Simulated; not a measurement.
# SrSi2Ag2: one candidate structure, part 2 of 2

Where does SrSi2Ag2 go from the start given, structure reported for this formula (I4/mmm, No. 139)?

DFT r2SCAN, scalar-relativistic, plane waves, PAW. Earlier steps stand in the parts before.

**4. Changing settings: mp_grid.grid [10, 10, 10]**

Input file input.yaml:

```yaml
crystal:
  lattice:
    - [-2.1930783763, 2.1930783763, 5.2500204412]
    - [2.1930783763, -2.1930783763, 5.2500204412]
    - [2.1930783763, 2.1930783763, -5.2500204412]
  atoms:
    - { symbol: Sr, position: [0.0, 0.0, 0.0] }
    - { symbol: Si, position: [0.3891553211, 0.3891553211, 0.0] }
    - { symbol: Si, position: [0.6108446789, 0.6108446789, 0.0] }
    - { symbol: Ag, position: [0.75, 0.25, 0.5] }
    - { symbol: Ag, position: [0.25, 0.75, 0.5] }
basis:
  ecutwfc: 500
kpoints:
  mp_grid: { grid: [10, 10, 10] }
hamiltonian:
  xc: r2scan
scf:
  occupations: { method: gaussian, width: 0.1 }
output:
  forces: true
  eigenvalues: true
  stress: true
```

The run is started by

```console
dft run input.yaml --threads 1 --pin off --max-ram 2560MiB --backend cpu --events-out ev --progress --plain --runs-dir out
```

The log of the run, shortened:

```text
Warning: RAYON_NUM_THREADS=1 ignored (pool sized by the plan → 1); use --threads N
[...]
Pseudopotentials: kind: paw
Pseudopotential: Sr, paw, valence charge 10, recommended cutoff 500 eV (meta_gga), Sr.paw
Pseudopotential: Si, paw, valence charge 4, recommended cutoff 500 eV (meta_gga), Si.paw
Pseudopotential: Ag, paw, valence charge 19, recommended cutoff 500 eV (meta_gga), Ag.paw
Functional definition: r2SCAN
[...]
Crystal: 5 atoms, lattice volume = 101.002 Å³
Basis set: ecut = 500 eV, 2515 PW (Γ), exchange–correlation on 180×180×180 points (64 copies of the dense FFT grid, shifted against one another)
Bands: 34, of which v1, the nominal top of the filled ones, is band 28 counted from 1 (27 counted from 0)
Symmetry: 16 space group operations
Space group: I4/mmm (ITA 139), of the structure as read, at distance tolerance 4.7e-5 Å
k-points: 102 of 1000
[...]
SCF iter   8: F=-20042.694705 eV  HF=-20042.694705 eV  |F-HF|=8.22e-10  |Δ(HF+E_count)|=   7.05e-8  Δρ=1.79e-6  dr2=4.01e-9  dr2_τ=3.77e-10  ethr=1.79e-10  ⟨swp⟩=11.4  Hψ=16032  notcnv=0
[...]
SCF converged after 8 iterations
Free energy (F): -20042.694705 eV
[...]
E sigma→0 (E₀):  -20042.691678 eV
Entropy (-TS):   -0.006055 eV (-1.211 meV/atom)
Fermi energy:    11.418582 eV
[...]
--- Forces (eV/Å), atoms counted from 1 ---
  atom   1  Sr    -0.00000000     0.00000000    -0.00000000
  atom   2  Si     0.00000000    -0.00000000     0.01946446
  atom   3  Si    -0.00000000    -0.00000000    -0.01946446
  atom   4  Ag     0.00000000    -0.00000000     0.00000000
  atom   5  Ag    -0.00000000     0.00000000     0.00000000
[...]
--- Stress (GPa, compression-positive) ---
        0.051341       0.000000       0.000000
        0.000000       0.051341       0.000000
       -0.000000       0.000000      -0.169770
  P = ⅓ Tr σ = -0.0224 GPa (-0.224 kbar)
--- Band table (eV; the first three rows and the last of 102) ---
[...]
```

Wall time 18 s (1 thread of Intel Xeon 6975P-C (Granite Rapids), shared host); peak memory 1 GiB.

| run | ending | energy change | pressure (GPa) | gap (eV) | force (eV/Å) | cycles | time |
| --- | --- | --- | --- | --- | --- | --- | --- |
| step 3 | converged | 0 | 0.0 | 0.00 | 0.00 | - | 1.9 min |
| variant | converged | +0.3 meV/atom | 0.0 | 0.00 | 0.02 | 8 | 18 s |

Changing the k-point mesh leaves the energy as it was (+0.3 meV/atom).

**5. Results**

This closing draws on all 2 parts. Changes of volume or cell count from the first structure of part 1.

Formation energies count from the elements, computed with the same settings in runs not shown here.

| quantity | value |
| --- | --- |
| cell (conventional) | a = 4.386 Å, b = 4.386 Å, c = 10.500 Å, α = 90.00°, β = 90.00°, γ = 90.00° |
| space group | I4/mmm (No. 139) |
| volume | 20.20 Å³/atom |
| gap on the mesh | none (metal) |
| formation energy from the elements | -0.310 eV/atom |

**Reading.** The space group stayed I4/mmm, and from the first guess the volume went from 20.11 to 20.20 Å³/atom. With -0.31 eV/atom it lies under the elements, which doesn't yet make it stable against other compounds of them.
